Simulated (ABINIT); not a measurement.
# TiWC2 (P1) in ABINIT: single point with LDA

Aim: the single point of TiWC2 with LDA.

All numbers are computed with ABINIT 10.8.3 (patched build); they aren't measurements. Logs are shortened: lines on timing, memory, paths and dates and some standing lists are left out, and cuts for length are marked. The log counts tension as positive stress, the text compression.

### 1 The crystal as given

The typed cell holds 4 atoms: a = 5.357 Å, b = 5.357 Å, c = 5.357 Å, α = 33.29°, β = 33.29°, γ = 33.29°.

The cell comes from a database or a generator and needn't be the stable form of this composition.

### 2 Single point, LDA

File run.abi:

```
# Pseudopotentials
pp_dirpath "./"
pseudos "Ti.LDA_PW-JTH.xml, W.LDA_PW-JTH.xml, C.LDA_PW-JTH.xml"

# Structure
acell 10.1232533818 10.1232533818 10.1232533811
rprim
     0.2864338632     0.1653726691     0.9437200445
    -0.2864338632     0.1653726691     0.9437200445
     0.0000000000    -0.3307453364     0.9437200445
ntypat 3
znucl 22 74 6
natom 4
typat 1 2 3 3
xred
     0.5468287600     0.4437505200     0.5374199600
     0.9843904100     0.0187498300     0.9875266800
     0.2337624100     0.2681218300     0.2368986800
     0.7350184100     0.7693778300     0.7381546800
chkprim 0
chksymtnons 0
tolsym 1.0e-6

# Plane-wave basis
ecut 517.016339 eV
pawecutdg 38.0

# k points
kptopt 1
ngkpt 8 8 8
nshiftk 1
shiftk 0.0 0.0 0.0

# Exchange and correlation
ixc 7

# Bands and occupations
nband 21
occopt 3
tsmear 0.00183747

# SCF cycle
nstep 100
tolvrs 1.0e-9

# Output
iomode 3
prtwf 0
prteig 0
prtebands 0
enunit 1
prtden 1
prtvha 1
prtvclmb 1
prtpot 1
```

Potentials or basis: JTH PAW LDA v2.0.

Command:

```
$ abinit run.abi > log 2>&1
```

run.abo:

```text
.Version 10.8.3 of ABINIT
 Symmetries : space group P1 (#  1); Bravais aP (primitive triclinic)
================================================================================
 Values of the parameters that define the memory need of the present run
     intxc =       0    ionmov =       0      iscf =      17    lmnmax =      18
     lnmax =       6     mgfft =      40  mpssoang =       3    mqgrid =    3001
     natom =       4  nloc_mem =       2    nspden =       1   nspinor =       1
    nsppol =       1      nsym =       1    n1xccc =       1    ntypat =       3
    occopt =       3   xclevel =       1
       mpw =        1113          nfft =       64000          nkpt =         260
 PAW method is used; the additional fine FFT grid is defined by:
   mgfftf=        60    nfftf =    216000
================================================================================
================================================================================

--------------------------------------------------------------------------------
------------- Echo of variables that govern the present computation ------------
--------------------------------------------------------------------------------
 -outvars: echo values of preprocessed input variables --------
            acell      1.0123253382E+01  1.0123253382E+01  1.0123253381E+01 Bohr
              amu      4.78800000E+01  1.83850000E+02  1.20110000E+01
          chkprim           0
      chksymtnons           0
             ecut      1.90000000E+01 Hartree
           enunit           1
                       outvar_i_n : Printing only first  50 k-points.
              ixc           7
                       outvar_i_n : Printing only first  50 k-points.
         kptrlatt        8    0    0      0    8    0      0    0    8
          kptrlen      4.63942813E+01
            natom           4
            nband          21
            ngfft          40      40      40
          ngfftdg          60      60      60
             nkpt         260
            nstep         100
             nsym           1
           ntypat           3
                       prtocc : prtvol=0, do not print more k-points.
           occopt           3
        pawecutdg      3.80000000E+01 Hartree
        prtebands           0
           prteig           0
           prtpot           1
         prtvclmb           1
           prtvha           1
            prtwf           0
            rprim      2.8643386320E-01  1.6537266910E-01  9.4372004450E-01
                      -2.8643386320E-01  1.6537266910E-01  9.4372004450E-01
                       0.0000000000E+00 -3.3074533640E-01  9.4372004450E-01
          spgroup           1
           tolsym      1.00000000E-06
           tolvrs      1.00000000E-09
           tsmear      1.83747000E-03 Hartree
            typat      1  2  3  3
           useylm           1
                       outvars : Printing only first  50 k-points.
           xangst      1.5816580461E-01 -7.4646542849E-02  7.7248055771E+00
                       1.4817028239E+00 -8.6101836688E-01  1.0063823674E+01
                      -5.2721945098E-02  2.4882185012E-02  3.7349196723E+00
                      -5.2721945098E-02  2.4882189907E-02  1.1337224130E+01
            xcart      2.9889005319E-01 -1.4106152223E-01  1.4597766917E+01
                       2.8000125372E+00 -1.6270889028E+00  1.9017870524E+01
                      -9.9630037060E-02  4.7020515087E-02  7.0579752829E+00
                      -9.9630037060E-02  4.7020524337E-02  2.1424248633E+01
             xred      5.4682876000E-01  4.4375052000E-01  5.3741996000E-01
                       9.8439041000E-01  1.8749830000E-02  9.8752668000E-01
                       2.3376241000E-01  2.6812183000E-01  2.3689868000E-01
                       7.3501841000E-01  7.6937783000E-01  7.3815468000E-01
            znucl       22.00000   74.00000    6.00000

================================================================================

 chkinp: Checking input parameters for consistency.

================================================================================
== DATASET  1 ==================================================================

--- !DatasetInfo
iteration_state: {dtset: 1, }
dimensions: {natom: 4, nkpt: 260, mband: 21, nsppol: 1, nspinor: 1, nspden: 1, mpw: 1113, }
cutoff_energies: {ecut:  19.0, pawecutdg:  38.0, }
electrons: {nelect:   3.40000000E+01, charge:   0.00000000E+00, occopt:   3.00000000E+00, tsmear:   1.83747000E-03, }
meta: {optdriver: 0, ionmov: 0, optcell: 0, iscf: 17, paral_kgb: 0, }
...

 Exchange-correlation functional for the present dataset will be:
  LDA: Perdew-Wang 92 LSD fit to Ceperley-Alder data - ixc=7
  J.P.Perdew and Y.Wang, PRB 45, 13244 (1992)

 Real(R)+Recip(G) space primitive vectors, cartesian coordinates (Bohr,Bohr^-1):
[... 96 lines left out ...]
xred      :
- [  5.4683E-01,   4.4375E-01,   5.3742E-01, Ti]
- [  9.8439E-01,   1.8750E-02,   9.8753E-01,  W]
- [  2.3376E-01,   2.6812E-01,   2.3690E-01,  C]
- [  7.3502E-01,   7.6938E-01,   7.3815E-01,  C]
cartesian_forces: # hartree/bohr
- [ -4.02259482E-02,   1.73499993E-02,  -5.17013032E-02, ]
- [ -4.23558768E-03,   2.30862698E-03,   1.61872502E-02, ]
- [  3.01443542E-02,  -1.21809046E-02,   3.29316285E-02, ]
- [  1.43171816E-02,  -7.47772166E-03,   2.58242447E-03, ]
force_length_stats: {min:   1.63574731E-02, max:   6.77655822E-02, mean:   3.68226658E-02, }
...

 Integrated electronic density in atomic spheres:
 ------------------------------------------------
 Atom  Sphere_radius  Integrated_density
    1        2.30803         10.49294880
    2        2.41189         11.83638244
    3        1.50737          2.51621554
    4        1.50737          2.41270093

================================================================================

 ----iterations are completed or convergence reached----

 Mean square residual over all n,k,spin=   27.191E-07; max=  18.670E-04
 reduced coordinates (array xred) for    4 atoms
       0.546828760000      0.443750520000      0.537419960000
       0.984390410000      0.018749830000      0.987526680000
       0.233762410000      0.268121830000      0.236898680000
       0.735018410000      0.769377830000      0.738154680000
 rms dE/dt=  3.1054E-01; max dE/dt=  5.8152E-01; dE/dt below (all hartree)
    1       0.581518227396      0.348235075283      0.552013230942
    2      -0.146234509053     -0.170799298043     -0.146923033201
    3      -0.381634695384     -0.206820397728     -0.355404860282
    4      -0.053673554179      0.029354456266     -0.049715934117

 cartesian coordinates (angstrom) at end:
    1      0.15816580460541    -0.07464654284870     7.72480557709913
    2      1.48170282394549    -0.86101836688285    10.06382367415918
    3     -0.05272194509797     0.02488218501223     3.73491967227276
    4     -0.05272194509797     0.02488218990705    11.33722412962181

 cartesian forces (hartree/bohr) at end:
    1     -0.04022594817897     0.01734999925732    -0.05170130317916
    2     -0.00423558768189     0.00230862698167     0.01618725023228
    3      0.03014435424823    -0.01218090458105     0.03293162848050
    4      0.01431718161262    -0.00747772165793     0.00258242446638
 frms,max,avg= 2.4641744E-02 5.1701303E-02  -2.428E-07 -1.617E-07  7.440E-07 h/b

 cartesian forces (eV/Angstrom) at end:
    1     -2.06850142296086     0.89217283312900    -2.65858790249578
    2     -0.21780267572758     0.11871437250945     0.83238187426496
    3      1.55008501923409    -0.62636729771418     1.69341242297819
    4      0.73621907945435    -0.38451990792427     0.13279360525263
 frms,max,avg= 1.2671294E+00 2.6585879E+00  -1.249E-05 -8.316E-06  3.826E-05 e/A
 length scales= 10.123253381800 10.123253381800 10.123253381100 bohr
              =  5.356994986211  5.356994986211  5.356994985841 angstroms
 Fermi (or HOMO) energy (eV) =  10.03936   Average Vxc (eV)= -13.08810
 Eigenvalues (   eV  ) for nkpt= 260  k points:
 kpt#   1, nband= 21, wtk=  0.00195, kpt=  0.0000  0.0000  0.0000 (reduced coord)
 -64.83273  -46.44378  -29.03299  -28.89802  -28.85651  -23.14634  -22.87653  -22.84782
  -4.10189    0.11065    2.13557    4.91995    5.07537    8.45758    8.74769    8.84086
   9.33915    9.73594   10.28393   11.15577   11.39367
 prteigrs : prtvol=0 or 1, do not print more k-points.

--- !EnergyTerms
iteration_state     : {dtset: 1, }
comment             : Components of total free energy in Hartree
kinetic             :  2.12717443898133E+01
hartree             :  2.20906882031558E+01
xc                  : -1.51898831829734E+01
Ewald energy        : -1.16425650113230E+02
psp_core            :  9.77040696085162E+00
local_psp           : -6.56341739260642E+01
PAW spherical_terms :  4.46649018467311E+00
internal            : -1.39650377483773E+02
'-kT*entropy'       : -3.80391930770343E-04
total_energy        : -1.39650757875704E+02
total_energy_eV     : -3.80009071209976E+03
...

--- !EnergyTermsDC
iteration_state     : {dtset: 1, }
comment             : '"Double-counting" decomposition of free energy'
band_energy         : -1.67454574706495E+01
Ewald energy        : -1.16425650113230E+02
psp_core            :  9.77040696085162E+00
xc_dc               : -2.47701701676793E+01
PAW spherical_terms :  8.52049192262519E+00
internal            : -1.39650378868082E+02
'-kT*entropy'       : -3.80391930770343E-04
total_energy_dc     : -1.39650759260012E+02
total_energy_dc_eV  : -3.80009074976871E+03
...

--- !EnergyTermsWithPAWCore
iteration_state     : {dtset: 1, }
comment             : 'Components of total free energy, including PAW core contributions'
Total energy        : -1.70612438251987E+04
Total energy DC     : -1.70612438265830E+04
Total energy (eV)   : -4.64260095564341E+05
Total energy DC (eV): -4.64260095602010E+05
...

 Cartesian components of stress tensor (hartree/bohr^3)
  sigma(1 1)=  3.62644990E-04  sigma(3 2)=  7.42536207E-05
  sigma(2 2)=  2.95095642E-04  sigma(3 1)= -2.04987123E-04
  sigma(3 3)=  1.96512682E-04  sigma(2 1)= -9.66859367E-05

-Cartesian components of stress tensor (GPa)         [Pressure= -8.3777E+00 GPa]
- sigma(1 1)=  1.06693840E+01  sigma(3 2)=  2.18461695E+00
- sigma(2 2)=  8.68201352E+00  sigma(3 1)= -6.03092938E+00
- sigma(3 3)=  5.78160271E+00  sigma(2 1)= -2.84459847E+00

== END DATASET(S) ==============================================================
================================================================================

 -outvars: echo values of variables after computation  --------
            acell      1.0123253382E+01  1.0123253382E+01  1.0123253381E+01 Bohr
           etotal     -1.3965075926E+02
            fcart     -4.0225948179E-02  1.7349999257E-02 -5.1701303179E-02
                      -4.2355876819E-03  2.3086269817E-03  1.6187250232E-02
                       3.0144354248E-02 -1.2180904581E-02  3.2931628481E-02
                       1.4317181613E-02 -7.4777216579E-03  2.5824244664E-03
            rprim      2.8643386320E-01  1.6537266910E-01  9.4372004450E-01
                      -2.8643386320E-01  1.6537266910E-01  9.4372004450E-01
                       0.0000000000E+00 -3.3074533640E-01  9.4372004450E-01
           strten      3.6264499009E-04  2.9509564152E-04  1.9651268199E-04
                       7.4253620742E-05 -2.0498712317E-04 -9.6685936704E-05
           xangst      1.5816580461E-01 -7.4646542849E-02  7.7248055771E+00
                       1.4817028239E+00 -8.6101836688E-01  1.0063823674E+01
                      -5.2721945098E-02  2.4882185012E-02  3.7349196723E+00
                      -5.2721945098E-02  2.4882189907E-02  1.1337224130E+01
             xred      5.4682876000E-01  4.4375052000E-01  5.3741996000E-01
                       9.8439041000E-01  1.8749830000E-02  9.8752668000E-01
                       2.3376241000E-01  2.6812183000E-01  2.3689868000E-01
                       7.3501841000E-01  7.6937783000E-01  7.3815468000E-01
 Calculation completed.
```

Run time: 8.8 min. Hardware: 1 thread of Arm Neoverse V1, shared host; peak memory 0.33 GiB.

What came out:

| Item | Value |
| --- | --- |
| Free energy | -3800.0907 eV |
| Pressure | -8.4 GPa |
| Largest force | 3.485 eV/Å |
| Band gap on the k mesh | none (metal or under the smearing width) |

Forces on the atoms (eV/Å):
```
Ti  -2.069  0.892 -2.659
W   -0.218  0.119  0.832
C    1.550 -0.626  1.693
C    0.736 -0.385  0.133
```

Levels at points of the mesh, in eV from the Fermi level:
| k point | band 13 | band 14 | band 15 | band 16 | band 17 | band 18 | band 19 | band 20 | band 21 |
| --- | --- | --- | --- | --- | --- | --- | --- | --- | --- |
| (0.00, 0.00, 0.00) | -4.96 | -1.58 | -1.29 | -1.20 | -0.70 | -0.30 | 0.24 | 1.12 | 1.35 |
| (0.50, 0.00, 0.00) | -5.03 | -4.56 | -3.51 | -2.67 | -0.63 | 0.62 | 2.04 | 2.36 | 3.16 |
| (0.00, 0.50, 0.00) | -5.09 | -4.47 | -4.07 | -2.76 | -1.35 | 1.68 | 2.02 | 2.59 | 2.95 |
| (0.50, 0.50, 0.00) | -4.74 | -4.39 | -3.74 | -1.39 | -1.19 | 1.70 | 1.98 | 2.27 | 2.63 |
| (0.00, 0.00, 0.50) | -5.04 | -4.60 | -3.48 | -2.66 | -0.69 | 0.71 | 2.02 | 2.36 | 3.09 |
| (0.50, 0.00, 0.50) | -5.00 | -4.39 | -3.94 | -1.41 | -1.32 | 1.88 | 2.22 | 2.47 | 2.84 |
| (0.00, 0.50, 0.50) | -4.74 | -4.36 | -3.72 | -1.37 | -1.19 | 1.71 | 1.97 | 2.24 | 2.63 |
| (0.50, 0.50, 0.50) | -4.57 | -3.75 | -2.52 | -2.46 | -0.66 | -0.30 | 0.85 | 0.95 | 1.34 |

Caveat: forces of over 1 eV/Å show positions far from the minimum, so gaps and moduli don't describe the material at rest; the atomic spheres overlap. The run has no spin-orbit coupling, so splittings on W are missing.
